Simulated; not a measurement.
**BN: energies, forces and stress near the listed structure**

Aim: see how energy, forces, stress and gap of BN answer to further strains and shifts, swapped elements, distortions that keep the symmetry. Nothing is relaxed unless a step says so.

Method: DFT PBE, scalar-relativistic, plane waves, PAW.

### Step 1. The structure to begin with

The structure is trigonal, space group R3m (No. 160). The conventional cell has a = 2.502 Å, b = 2.502 Å, c = 10.119 Å, α = 90.00°, β = 90.00°, γ = 120.00°. B (site symmetry 3m) is surrounded by 3 N at 1.44 Å. N (site symmetry 3m) is surrounded by 3 B at 1.44 Å.

Structure file:

```
B N
1.0
     1.25112    0.72234    3.37293
    -1.25112    0.72234    3.37293
     0.00000   -1.44467    3.37293
B N
1 1
Direct
  0.99967 0.99967 0.99967
  0.33276 0.33276 0.33276
```

The structure comes from the Materials Project (structure only).

### Step 2. A distortion that keeps the symmetry

The change: strain xx, yy, zz, yz, xz, xy = -1.5, -1.5, -4.5, +0.0, +0.0, +0.0 %; atoms moved by 0.03 Å root mean square, at most 0.03 Å.

input.yaml

```yaml
crystal:
  lattice:
    - [1.2328178715, 0.71176773, 3.2224003409]
    - [-1.2328178715, 0.71176773, 3.2224003409]
    - [0.0, -1.42353546, 3.2224003409]
  atoms:
    - { symbol: B, position: [1.0026359775, 1.0026359775, 1.0026359775] }
    - { symbol: "N", position: [0.3297970225, 0.3297970225, 0.3297970225] }
basis:
  ecutwfc: 420
kpoints:
  mp_grid: { grid: [12, 12, 12] }
hamiltonian:
  xc: pbe
scf:
  occupations: { method: gaussian, width: 0.02 }
output:
  forces: true
  stress: true
  eigenvalues: true
  populations: true
```

The program printed, cut to the lines that bear on the results:

```text
Warning: RAYON_NUM_THREADS=1 ignored (pool sized by the plan → 1); use --threads N
[...]
Pseudopotentials: kind: paw
Pseudopotential: B, paw, valence charge 3, recommended cutoff 420 eV (normal), B.paw
Pseudopotential: N, paw, valence charge 5, recommended cutoff 420 eV (normal), N.paw
Functional definition: PBE
[...]
Crystal: 2 atoms, lattice volume = 16.966 Å³
Basis set: ecut = 420 eV, 311 PW (Γ), FFT grids on a1−a3, a2−a3, a3, exchange–correlation on 36×36×48 points (8 copies of the dense FFT grid, shifted against one another)
Bands: 8, of which v1, the nominal top of the filled ones, is band 4 counted from 1 (3 counted from 0)
Symmetry: 6 space group operations
Space group: R3m (ITA 160), of the structure as read, at distance tolerance 2.6e-5 Å
k-points: 189 of 1728 (time reversal used)
[...]
SCF iter   1: F=—  HF=-542.331044 eV  |F-HF|=—  |Δ(HF+E_count)|=         —  Δρ=1.87e-3  dr2=2.37e-4  ethr=1.77e-3  ⟨swp⟩=5.0  Hψ=10308  notcnv=0
[...]
SCF iter   6: F=-542.332228 eV  HF=-542.332228 eV  |F-HF|=9.72e-10  |Δ(HF+E_count)|=   6.13e-8  Δρ=1.84e-6  dr2=2.47e-10  ethr=1.72e-10  ⟨swp⟩=2.1  Hψ=5269  notcnv=0
[...]
SCF converged after 6 iterations
Free energy (F): -542.332228 eV
[...]
E sigma→0 (E₀):  -542.332228 eV
Fermi energy:    7.497218 eV
[...]
--- Forces (eV/Å), atoms counted from 1 ---
  atom   1  B     -0.00000000    -0.00000000    -0.67725760
  atom   2  N      0.00000000     0.00000000     0.67724051
[...]
--- Stress (GPa, compression-positive) ---
       22.000214       0.000000       0.000000
        0.000000      22.000214      -0.000000
       -0.000000      -0.000000       3.323826
  P = ⅓ Tr σ = 15.7748 GPa (157.748 kbar)
--- Band table (eV; the first three rows and the last of 189) ---
  k-point 0: bands = ["-12.7543", "1.1830", "4.1326", "4.1326", "10.7150", "17.4111", "17.4111", "19.0637"]
[...]
--- Löwdin populations: 2 sites ---
  site symbol       q [e]
     0      B      2.6119
     1      N      5.3313
  spilling = 0.007104 (of n_electrons = 8.000000)
```

Run time: 3.1 s. Hardware: 1 thread of an x86-64 CPU, shared host; peak memory 0.41 GiB.

Per atom:

```tsv
atom	Löwdin electrons
B1	2.61
N2	5.33
```

### Step 3. A change within a subgroup

What differs from the listed cell: strain xx, yy, zz, yz, xz, xy = +1.0, +1.8, -0.5, +1.2, -2.0, +0.7 %; atoms moved by 0.10 Å root mean square, at most 0.10 Å.

input.yaml

```yaml
crystal:
  lattice:
    - [1.2013173417, 0.7833618305, 3.3377375328]
    - [-1.3259486604, 0.7655458563, 3.3877824041]
    - [-0.0777447456, -1.4320355099, 3.3377310434]
  atoms:
    - { symbol: B, position: [1.0204285007, 0.9524863463, 1.0204285007] }
    - { symbol: "N", position: [0.3120044993, 0.3799466537, 0.3120044993] }
basis:
  ecutwfc: 420
kpoints:
  mp_grid: { grid: [12, 12, 12] }
hamiltonian:
  xc: pbe
scf:
  occupations: { method: gaussian, width: 0.02 }
output:
  forces: true
  stress: true
  eigenvalues: true
  populations: true
```

The program printed, cut to the lines that bear on the results:

```text
Warning: 1 symmetry operations that the atoms keep within the bar at which the run's group was sought (crystal.symmetry.tolerance 1.0e-5, or twice it) were not taken beside the 1 unitary ones that the detection took (of a slab, those that keep its plane). If the more symmetric cell is [...]
Warning: RAYON_NUM_THREADS=1 ignored (pool sized by the plan → 1); use --threads N
[...]
[... 4 set-up lines as earlier in the session ...]
[...]
Crystal: 2 atoms, lattice volume = 18.695 Å³
Basis set: ecut = 420 eV, 373 PW (Γ), FFT grids on a1−a2, a2−a3, a3, exchange–correlation on 36×36×50 points (8 copies of the dense FFT grid, shifted against one another)
Bands: 8, of which v1, the nominal top of the filled ones, is band 4 counted from 1 (3 counted from 0)
Symmetry: 1 space group operations
Space group: P1 (ITA 1), of the structure as read, at distance tolerance 2.7e-5 Å
k-points: 868 of 1728 (time reversal used)
[...]
SCF iter   1: F=—  HF=-541.399120 eV  |F-HF|=—  |Δ(HF+E_count)|=         —  Δρ=3.26e-3  dr2=6.40e-4  ethr=1.77e-3  ⟨swp⟩=5.0  Hψ=47187  notcnv=0
[...]
SCF iter   6: F=-541.401000 eV  HF=-541.401000 eV  |F-HF|=2.13e-9  |Δ(HF+E_count)|=   5.48e-8  Δρ=3.03e-6  dr2=5.45e-10  ethr=3.45e-10  ⟨swp⟩=2.2  Hψ=24276  notcnv=0
[...]
SCF converged after 6 iterations
Free energy (F): -541.401000 eV
[...]
E sigma→0 (E₀):  -541.401000 eV
Fermi energy:    6.200253 eV
[...]
--- Forces (eV/Å), atoms counted from 1 ---
  atom   1  B     -9.43732962     5.44862562     0.57246776
  atom   2  N      9.43733832    -5.44863064    -0.57246590
[...]
--- Stress (GPa, compression-positive) ---
       36.873327     -31.355393       2.037069
      -31.355381       0.667979      -1.176180
        2.037066      -1.176177       2.363167
  P = ⅓ Tr σ = 13.3015 GPa (133.015 kbar)
--- Band table (eV; the first three rows and the last of 868) ---
  k-point 0: bands = ["-13.2269", "0.2896", "1.0279", "4.9903", "9.5226", "13.0251", "16.9113", "17.4253"]
[...]
--- Löwdin populations: 2 sites ---
  site symbol       q [e]
     0      B      2.5965
     1      N      5.3423
  spilling = 0.007639 (of n_electrons = 8.000000)
```

It took 13 s on 1 thread of an x86-64 CPU, shared host; peak memory 0.57 GiB.

Per atom:

```tsv
atom	Löwdin electrons
B1	2.60
N2	5.34
```

### Step 4. One element swapped, cell strained: N → P, first probe

Against the listed cell: P takes all sites of N, and lengths are scaled by 1.139 as a first guess of the size; strain xx, yy, zz, yz, xz, xy = -2.6, -2.6, -2.6, +0.0, +0.0, +0.0 %.

input.yaml

```yaml
crystal:
  lattice:
    - [1.3882383378, 0.801499778, 3.7425907793]
    - [-1.3882383378, 0.801499778, 3.7425907793]
    - [0.0, -1.6029995561, 3.7425907793]
  atoms:
    - { symbol: B, position: [0.9996712, 0.9996712, 0.9996712] }
    - { symbol: P, position: [0.3327618, 0.3327618, 0.3327618] }
basis:
  ecutwfc: 420
kpoints:
  mp_grid: { grid: [9, 9, 9] }
hamiltonian:
  xc: pbe
scf:
  occupations: { method: gaussian, width: 0.1 }
output:
  forces: true
  stress: true
  eigenvalues: true
```

The program printed, cut to the lines that bear on the results:

```text
Warning: RAYON_NUM_THREADS=1 ignored (pool sized by the plan → 1); use --threads N
[...]
[... 2 set-up lines as earlier in the session ...]
Pseudopotential: P, paw, valence charge 5, recommended cutoff 420 eV (normal), P.paw
[... 1 set-up line as earlier in the session ...]
[...]
Crystal: 2 atoms, lattice volume = 24.986 Å³
Basis set: ecut = 420 eV, 511 PW (Γ), FFT grids on a1−a3, a2−a3, a3, exchange–correlation on 40×40×60 points (8 copies of the dense FFT grid, shifted against one another)
Bands: 8, of which v1, the nominal top of the filled ones, is band 4 counted from 1 (3 counted from 0)
[... 1 set-up line as earlier in the session ...]
Space group: R3m (ITA 160), of the structure as read, at distance tolerance 2.9e-5 Å
k-points: 85 of 729 (time reversal used)
[...]
SCF iter   1: F=—  HF=-908.864445 eV  |F-HF|=—  |Δ(HF+E_count)|=         —  Δρ=5.72e-3  dr2=8.33e-3  ethr=1.77e-3  ⟨swp⟩=6.5  Hψ=6523  notcnv=0
[...]
SCF iter   6: F=-908.862544 eV  HF=-908.862544 eV  |F-HF|=1.36e-8  |Δ(HF+E_count)|=   2.01e-8  Δρ=4.82e-6  dr2=5.01e-9  ethr=1.25e-9  ⟨swp⟩=7.6  Hψ=4011  notcnv=0
[...]
SCF converged after 6 iterations
Free energy (F): -908.862544 eV
[...]
E sigma→0 (E₀):  -908.862544 eV
Fermi energy:    7.851966 eV
[...]
--- Forces (eV/Å), atoms counted from 1 ---
  atom   1  B     -0.00000000    -0.00000000     0.05557408
  atom   2  P     -0.00000000     0.00000000    -0.05545614
[...]
--- Stress (GPa, compression-positive) ---
      137.166475       0.000000       0.000000
        0.000000     137.166475       0.000000
        0.000000       0.000000       1.174454
  P = ⅓ Tr σ = 91.8358 GPa (918.358 kbar)
--- Band table (eV; the first three rows and the last of 85) ---
  k-point 0: bands = ["-8.6752", "2.4122", "6.4363", "6.4363", "10.0050", "13.9486", "13.9486", "19.8512"]
[...]
```

It took 2 s on 1 thread of an x86-64 CPU, shared host; peak memory 0.39 GiB.

### Step 5. Substitution of an element, cell strained: N → P

input.yaml: that of step 4 with these lines changed.

```diff
@@ -11,3 +11,3 @@
 kpoints:
-  mp_grid: { grid: [9, 9, 9] }
+  mp_grid: { grid: [12, 12, 12] }
 hamiltonian:
@@ -15,3 +15,3 @@
 scf:
-  occupations: { method: gaussian, width: 0.1 }
+  occupations: { method: gaussian, width: 0.02 }
 output:
```

The program printed, cut to the lines that bear on the results:

```text
Warning: RAYON_NUM_THREADS=1 ignored (pool sized by the plan → 1); use --threads N
[...]
[... 4 set-up lines as earlier in the session ...]
[...]
Crystal: 2 atoms, lattice volume = 24.986 Å³
Basis set: ecut = 420 eV, 511 PW (Γ), FFT grids on a1−a3, a2−a3, a3, exchange–correlation on 40×40×60 points (8 copies of the dense FFT grid, shifted against one another)
Bands: 8, of which v1, the nominal top of the filled ones, is band 4 counted from 1 (3 counted from 0)
[... 2 set-up lines as earlier in the session ...]
k-points: 189 of 1728 (time reversal used)
[...]
SCF iter   1: F=—  HF=-908.866088 eV  |F-HF|=—  |Δ(HF+E_count)|=         —  Δρ=5.73e-3  dr2=8.43e-3  ethr=1.77e-3  ⟨swp⟩=7.1  Hψ=15157  notcnv=0
[...]
SCF iter   6: F=-908.864138 eV  HF=-908.864138 eV  |F-HF|=1.29e-8  |Δ(HF+E_count)|=   1.00e-8  Δρ=5.00e-6  dr2=5.47e-9  ethr=1.25e-9  ⟨swp⟩=6.9  Hψ=8237  notcnv=0
[...]
SCF converged after 6 iterations
Free energy (F): -908.864138 eV
[...]
E sigma→0 (E₀):  -908.864138 eV
Fermi energy:    7.826664 eV
[...]
--- Forces (eV/Å), atoms counted from 1 ---
  atom   1  B     -0.00000000    -0.00000000     0.04640240
  atom   2  P     -0.00000000     0.00000000    -0.04629039
[...]
--- Stress (GPa, compression-positive) ---
      137.101806       0.000000       0.000000
        0.000000     137.101806       0.000000
        0.000000       0.000000       1.326519
  P = ⅓ Tr σ = 91.8434 GPa (918.434 kbar)
--- Band table (eV; the first three rows and the last of 189) ---
  k-point 0: bands = ["-8.6742", "2.4128", "6.4378", "6.4378", "10.0055", "13.9497", "13.9497", "19.8517"]
[...]
```

It took 3.6 s on 1 thread of an x86-64 CPU, shared host; peak memory 0.44 GiB.

(Continued in part 2 of 2.)
